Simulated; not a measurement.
I need a series of slab calculations of TiPd (distorted cell). Use the program through its Python package. Settings (first run): PBEsol, PAW, cutoff 550 eV, 5×8×1 k-points, cold smearing of 0.1 eV.

The script reads `POSCAR_tipd`:
```text
TiPd
1.0
   2.22600000    0.00000000    0.00000000
   0.00000000    2.22600000    0.00000000
   0.00000000    0.00000000    2.22600000
Ti Pd
1 1
Direct
   0.50000000    0.50000000    0.50000000
   0.00000000    0.00000000    0.00000000
```

`run_layers.py`:
```python
# -*- coding: utf-8 -*-
"""Surface of TiPd against the number of layers."""

import dft as az
from ase.build import surface
from ase.io import read
import numpy as np
from tabulate import tabulate


def main():
    atoms = read("POSCAR_tipd", format="vasp")
    # Miller indices count the vectors of the cell as typed
    rows = []
    for value in [2, 3, 4, 5]:
        slab = surface(atoms, (1, 1, 0), value, vacuum=7.0)
        slab.pbc = True
        setup = (
            az.Crystal.from_ase(slab).calculation()
            .functional("pbesol")
            .basis(550)
            .occupations("cold", width=0.1)  # the run then minimises F = E - TS
            .scf(max_iterations=70)
            .kpoints(5, 8, 1)  # the mesh must be finer for metals
            .electric_field(axis=3, dipole_correction=True)
        )
        summary = setup.run().report
        face = summary["work_function"]
        rows.append((value, len(slab), summary["free_energy_ev"], face["dipole_moment_e_ang"], face.get("phi_plus_ev"), face.get("phi_minus_ev")))

    print(tabulate(rows, headers=["layers", "atoms", "F (eV)", "dipole (e A)", "phi upper (eV)", "phi lower (eV)"], floatfmt=".4f", missingval="-"))
    # the slope is the bulk energy, the intercept twice the surface energy
    slope, intercept = np.polyfit([row[1] for row in rows[1:]], [row[2] for row in rows[1:]], 1)
    area = np.linalg.norm(np.cross(slab.cell[0], slab.cell[1]))
    print(f"bulk {slope:.4f} eV/atom, mean surface energy {intercept / (2 * area) * 16.02177:.3f} J/m^2")


if __name__ == "__main__":
    main()
```

```console
$ python run_layers.py
RunWarning: iter 1: the vacuum level on the − side of the slab (outward normal along −`efield.axis`) lies 3.41 eV below the Fermi level, so electrons leave the slab for the vacuum. The level is that of the density the first Hamiltonian is built on; the run's `sawtooth_resolved` notice (the `efield:` line of a printed report) gives its dipole. In a self-consistent run this alone does not stop the SCF, which may recover. If it does not, for a start from atomic densities take atoms each scaled to [...]
RunWarning: iter 1: the vacuum level on the + side of the slab (outward normal along +`efield.axis`) lies 6.00 eV below the Fermi level, so electrons leave the slab for the vacuum. The level is that of the density the first Hamiltonian is built on; the run's `sawtooth_resolved` notice (the `efield:` line of a printed report) gives its dipole. In a self-consistent run this alone does not stop the SCF, which may recover. If it does not, for a start from atomic densities take atoms each scaled to [...]
  layers    atoms       F (eV)    dipole (e A)    phi upper (eV)    phi lower (eV)
--------  -------  -----------  --------------  ----------------  ----------------
       2        4  -18711.7578          0.0000            4.3964            4.3972
       3        6  -28055.9400         -0.0000            4.4792            4.4790
       4        8  -37400.5944          0.0001            4.5986            4.6007
       5       10  -46745.3219         -0.0000            4.6468            4.6467
bulk -4672.3455 eV/atom, mean surface energy -24.984 J/m^2
```
(Warnings from the package without file and line, shortened, repeats left out.)

What to keep in mind:
- The input holds a mistake (the cell is far too small), so what it prints is no property of TiPd.
- For a metal this k-point mesh is coarse: on a finer one energies can move by several to tens of meV an atom and pressures by half a GPa or more, differences at one mesh by less.
- This is a high-temperature or high-pressure form, not the ambient phase.
- The slabs are thin, unrelaxed cuts of the structure as given, on a modest mesh, so the surface energy isn't converged; Miller indices refer to the cell as typed, and unlike faces give only a mean.
- It ran for 3 min on 1 thread of Arm Neoverse V2, with other jobs on the host, peak memory 0.63 GiB.
